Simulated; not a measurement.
**[Ni(NCS)(NH3)5]+ (CH15N6NiS+) (triplet): reading failed and doubtful runs**

3 inputs were typed for [Ni(NCS)(NH3)5]+ (CH15N6NiS+) (triplet). Each is run as it stands; the log then has to tell whether the result can be used.

The runs use an electronic-structure code, Gaussian basis; the settings change from run to run.

### Step 1. The geometry

An earlier PBE-D4/def2-SVP relaxation fixed the geometry.

24 atoms, charge 1, spin multiplicity 3.

Atoms are counted from 1 here; the program's logs count them from 0.

Bond lengths: Ni1–N2 2.091 Å, Ni1–N5 2.144 Å, Ni1–N9 2.152 Å, Ni1–N13 2.165 Å, Ni1–N17 2.147 Å, Ni1–N21 2.144 Å, N2–C3 1.212 Å, C3–S4 1.613 Å, N5–H6 1.031 Å, N5–H7 1.031 Å, N5–H8 1.031 Å, N9–H10 1.031 Å, N9–H11 1.044 Å, N9–H12 1.031 Å, N13–H14 1.030 Å, N13–H15 1.035 Å, N13–H16 1.030 Å, N17–H18 1.033 Å and more. Angles: N2–Ni1–N5 175.4°, N2–Ni1–N9 92.8°, N2–Ni1–N13 81.7°, N2–Ni1–N17 84.8°, N2–Ni1–N21 84.5°, N5–Ni1–N9 91.7°, N5–Ni1–N13 93.8°, N5–Ni1–N17 95.5°, N5–Ni1–N21 95.1°, N9–Ni1–N13 174.5°, N9–Ni1–N17 90.1°, N9–Ni1–N21 90.6°, N13–Ni1–N17 89.1°, N13–Ni1–N21 89.2°, N17–Ni1–N21 169.3°, Ni1–N2–C3 119.5°, N2–C3–S4 175.8°, Ni1–N5–H6 114.3° and more.

### Step 2. Attempt 1

in.yaml

```yaml
crystal:
  periodic: [false, false, false]
  atoms:
    - {symbol: Ni, position_ang: [-0.093979, -0.009521, -0.121012]}
    - {symbol: N, position_ang: [-0.645002, -0.059099, 1.895151]}
    - {symbol: C, position_ang: [0.211360, 0.007361, 2.749865]}
    - {symbol: S, position_ang: [1.431167, 0.101687, 3.801287]}
    - {symbol: N, position_ang: [0.304718, 0.025108, -2.227145]}
    - {symbol: H, position_ang: [1.041053, -0.629636, -2.530389]}
    - {symbol: H, position_ang: [0.603878, 0.945627, -2.582091]}
    - {symbol: H, position_ang: [-0.521277, -0.221610, -2.792169]}
    - {symbol: N, position_ang: [2.006400, 0.041508, 0.343825]}
    - {symbol: H, position_ang: [2.562937, -0.780413, 0.065428]}
    - {symbol: H, position_ang: [2.103133, 0.088019, 1.382496]}
    - {symbol: H, position_ang: [2.542759, 0.846815, -0.011813]}
    - {symbol: N, position_ang: [-2.242444, -0.053602, -0.383407]}
    - {symbol: H, position_ang: [-2.743735, 0.759856, -0.768845]}
    - {symbol: H, position_ang: [-2.444370, -0.071867, 0.631575]}
    - {symbol: H, position_ang: [-2.709852, -0.877207, -0.789469]}
    - {symbol: N, position_ang: [-0.198767, 2.122679, 0.103898]}
    - {symbol: H, position_ang: [-0.616070, 2.170088, 1.047945]}
    - {symbol: H, position_ang: [-0.800301, 2.691886, -0.509684]}
    - {symbol: H, position_ang: [0.687800, 2.643311, 0.174591]}
    - {symbol: N, position_ang: [-0.099330, -2.147653, 0.038005]}
    - {symbol: H, position_ang: [-0.493323, -2.236073, 0.989426]}
    - {symbol: H, position_ang: [0.806842, -2.637245, 0.072085]}
    - {symbol: H, position_ang: [-0.693588, -2.720039, -0.579543]}
basis:
  gaussian: {orbitals: def2-mTZVPP, fitting: {mean_field: cc-pVTZ-jkfit}, point_charges: [{charge: 2.00, position_ang: [5.733, -0.280, 0.667]}]}
total_charge: 1
magnetization: {spin_polarized: true, initial_magnetization: 2}
hamiltonian: {xc: {name: PBE0-DH}, pseudopotentials: {relativity: none}}
scf: {lower_state_search: full}
output: {forces: true}
```

Command:

```sh
$ dft run in.yaml --threads 4 --pin off --events-out ev --progress --plain --max-ram 9574MiB
```

Log:

```text
Functional definition: PBE0-DH
  name "PBE0-DH"
  cite "Brémond & Adamo, J. Chem. Phys. 135, 024106 (2011) doi:10.1063/1.3604569"
  cite "Perdew, Burke & Ernzerhof, Phys. Rev. Lett. 77, 3865 (1996) doi:10.1103/PhysRevLett.77.3865"
  parameter a = 1/2
  parameter c = 1/8
  exchange = (1 - a)*pbe_x + a*exact_x
  correlation = (1 - c)*pbe_c + c*(mp2_os + mp2_ss)
Error: <dir> the basis set cc-pVTZ-JKFIT has no functions for Ni
```

It took 0.1 s on 4 threads of Arm Neoverse V1, shared host.

Diagnosis: The program refused the input. The fitting set named has no entry for an element of this molecule. Cure: leave the fitting key out, or name a set that covers all elements and suits the basis.

### Step 3. Attempt 2

in.yaml

```yaml
crystal:
  periodic: [false, false, false]
  atoms:
    - {symbol: Ni, position_ang: [-0.093979, -0.009521, -0.121012]}
    - {symbol: N, position_ang: [-0.645002, -0.059099, 1.895151]}
    - {symbol: C, position_ang: [0.211360, 0.007361, 2.749865]}
    - {symbol: S, position_ang: [1.431167, 0.101687, 3.801287]}
    - {symbol: N, position_ang: [0.304718, 0.025108, -2.227145]}
    - {symbol: H, position_ang: [1.041053, -0.629636, -2.530389]}
    - {symbol: H, position_ang: [0.603878, 0.945627, -2.582091]}
    - {symbol: H, position_ang: [-0.521277, -0.221610, -2.792169]}
    - {symbol: N, position_ang: [2.006400, 0.041508, 0.343825]}
    - {symbol: H, position_ang: [2.562937, -0.780413, 0.065428]}
    - {symbol: H, position_ang: [2.103133, 0.088019, 1.382496]}
    - {symbol: H, position_ang: [2.542759, 0.846815, -0.011813]}
    - {symbol: N, position_ang: [-2.242444, -0.053602, -0.383407]}
    - {symbol: H, position_ang: [-2.743735, 0.759856, -0.768845]}
    - {symbol: H, position_ang: [-2.444370, -0.071867, 0.631575]}
    - {symbol: H, position_ang: [-2.709852, -0.877207, -0.789469]}
    - {symbol: N, position_ang: [-0.198767, 2.122679, 0.103898]}
    - {symbol: H, position_ang: [-0.616070, 2.170088, 1.047945]}
    - {symbol: H, position_ang: [-0.800301, 2.691886, -0.509684]}
    - {symbol: H, position_ang: [0.687800, 2.643311, 0.174591]}
    - {symbol: N, position_ang: [-0.099330, -2.147653, 0.038005]}
    - {symbol: H, position_ang: [-0.493323, -2.236073, 0.989426]}
    - {symbol: H, position_ang: [0.806842, -2.637245, 0.072085]}
    - {symbol: H, position_ang: [-0.693588, -2.720039, -0.579543]}
basis:
  gaussian: {orbitals: def2-TZVPPP}
magnetization: {spin_polarized: true, initial_magnetization: 1}
hamiltonian: {xc: {name: CAM-B3LYP}}
output: {forces: true}
```

Launched as before.

Log:

```text
Error: <dir> can't be read: No such file or directory (os error 2)
```

It took 0.05 s on 4 threads of Arm Neoverse V1, shared host.

What is wrong: The run ended at the input check. Its message: «<dir> can't be read: No such file or directory (os error 2)» No basis of that name is known. What to do: choose a basis that the program's library holds for every element. The input also asks for charge 0 and multiplicity 2, not those of the species named; set them back first.

### Step 4. Attempt 3

in.yaml

```yaml
crystal:
  periodic: [false, false, false]
  atoms:
    - {symbol: Ni, position_ang: [-0.206754, -0.020947, -0.266226]}
    - {symbol: N, position_ang: [-1.419005, -0.130017, 4.169333]}
    - {symbol: C, position_ang: [0.464993, 0.016194, 6.049702]}
    - {symbol: S, position_ang: [3.148568, 0.223712, 8.362831]}
    - {symbol: N, position_ang: [0.670380, 0.055237, -4.899719]}
    - {symbol: H, position_ang: [2.290317, -1.385199, -5.566856]}
    - {symbol: H, position_ang: [1.328533, 2.080380, -5.680600]}
    - {symbol: H, position_ang: [-1.146810, -0.487542, -6.142772]}
    - {symbol: N, position_ang: [4.414080, 0.091318, 0.756415]}
    - {symbol: H, position_ang: [5.638461, -1.716909, 0.143941]}
    - {symbol: H, position_ang: [4.626893, 0.193642, 3.041491]}
    - {symbol: H, position_ang: [5.594070, 1.862994, -0.025990]}
    - {symbol: N, position_ang: [-4.933376, -0.117925, -0.843495]}
    - {symbol: H, position_ang: [-6.036216, 1.671683, -1.691459]}
    - {symbol: H, position_ang: [-5.377614, -0.158108, 1.389464]}
    - {symbol: H, position_ang: [-5.961674, -1.929855, -1.736831]}
    - {symbol: N, position_ang: [-0.437288, 4.669893, 0.228576]}
    - {symbol: H, position_ang: [-1.355355, 4.774193, 2.305480]}
    - {symbol: H, position_ang: [-1.760663, 5.922149, -1.121304]}
    - {symbol: H, position_ang: [1.513161, 5.815285, 0.384100]}
    - {symbol: N, position_ang: [-0.218527, -4.724837, 0.083610]}
    - {symbol: H, position_ang: [-1.085311, -4.919361, 2.176738]}
    - {symbol: H, position_ang: [1.775053, -5.801939, 0.158588]}
    - {symbol: H, position_ang: [-1.525893, -5.984086, -1.274995]}
basis:
  gaussian: {orbitals: aug-cc-pVDZ}
total_charge: 1
magnetization: {spin_polarized: true, initial_magnetization: 2}
hamiltonian: {xc: {name: r2SCAN0}}
```

Launched as before.

Log:

```text
Functional definition: r2SCAN0
  name "r2SCAN0"
  cite "Bursch, Neugebauer, Ehlert & Grimme, J. Chem. Phys. 156, 134105 (2022) doi:10.1063/5.0086040"
  cite "Furness, Kaplan, Ning, Perdew & Sun, J. Phys. Chem. Lett. 11, 8208 (2020) doi:10.1021/acs.jpclett.0c02405"
  cite "Furness, Kaplan, Ning, Perdew & Sun, J. Phys. Chem. Lett. 11, 9248 (2020) doi:10.1021/acs.jpclett.0c03077"
  parent r2scan
  parameter a = 0.25
  parameter k0 = 0.174
  parameter k1 = 0.065
  parameter a1 = 4.9479
  exchange = (1 - a)*r2scan_x(k0 = k0, k1 = k1, a1 = a1) + a*exact_x
  correlation = r2scan_c
3662 factors; their error is unknown
mean field evaluation 1: about -61754.4200 eV, gradient 2.0e2 eV
mean field evaluation 2: about -57729.7442 eV, gradient 5.1e2 eV
mean field evaluation 4: about -60322.0908 eV, gradient 3.4e2 eV
mean field evaluation 8: about -61979.1433 eV, gradient 3.6e1 eV
mean field evaluation 16: about -62011.3880 eV, gradient 1.7e-1 eV
Error: SIGTERM received: run cancelled behind 23 evaluations of the mean field
```

It took 2 min on 4 threads of Arm Neoverse V1, shared host.

**Diagnosis.** The run hit its time limit. The geometry is stretched to more than twice its size. The shortest distance is 2.27 Å (N13–H14), against 1.03 Å in the relaxed molecule. Fix: use the relaxed coordinates.

### Step 5. Summary

```
attempt                  level    ended                                                               cause    time
      1    PBE0-DH/def2-mTZVPP  refused  the fitting set named has no entry for an element of this molecule   0.1 s
      2  CAM-B3LYP/def2-TZVPPP  refused                                      no basis of that name is known  0.05 s
      3    r2SCAN0/aug-cc-pVDZ  timeout               the geometry is stretched to more than twice its size   2 min
```

**Reading.** 2 refused, 1 timeout. A refusal costs next to no computing time.
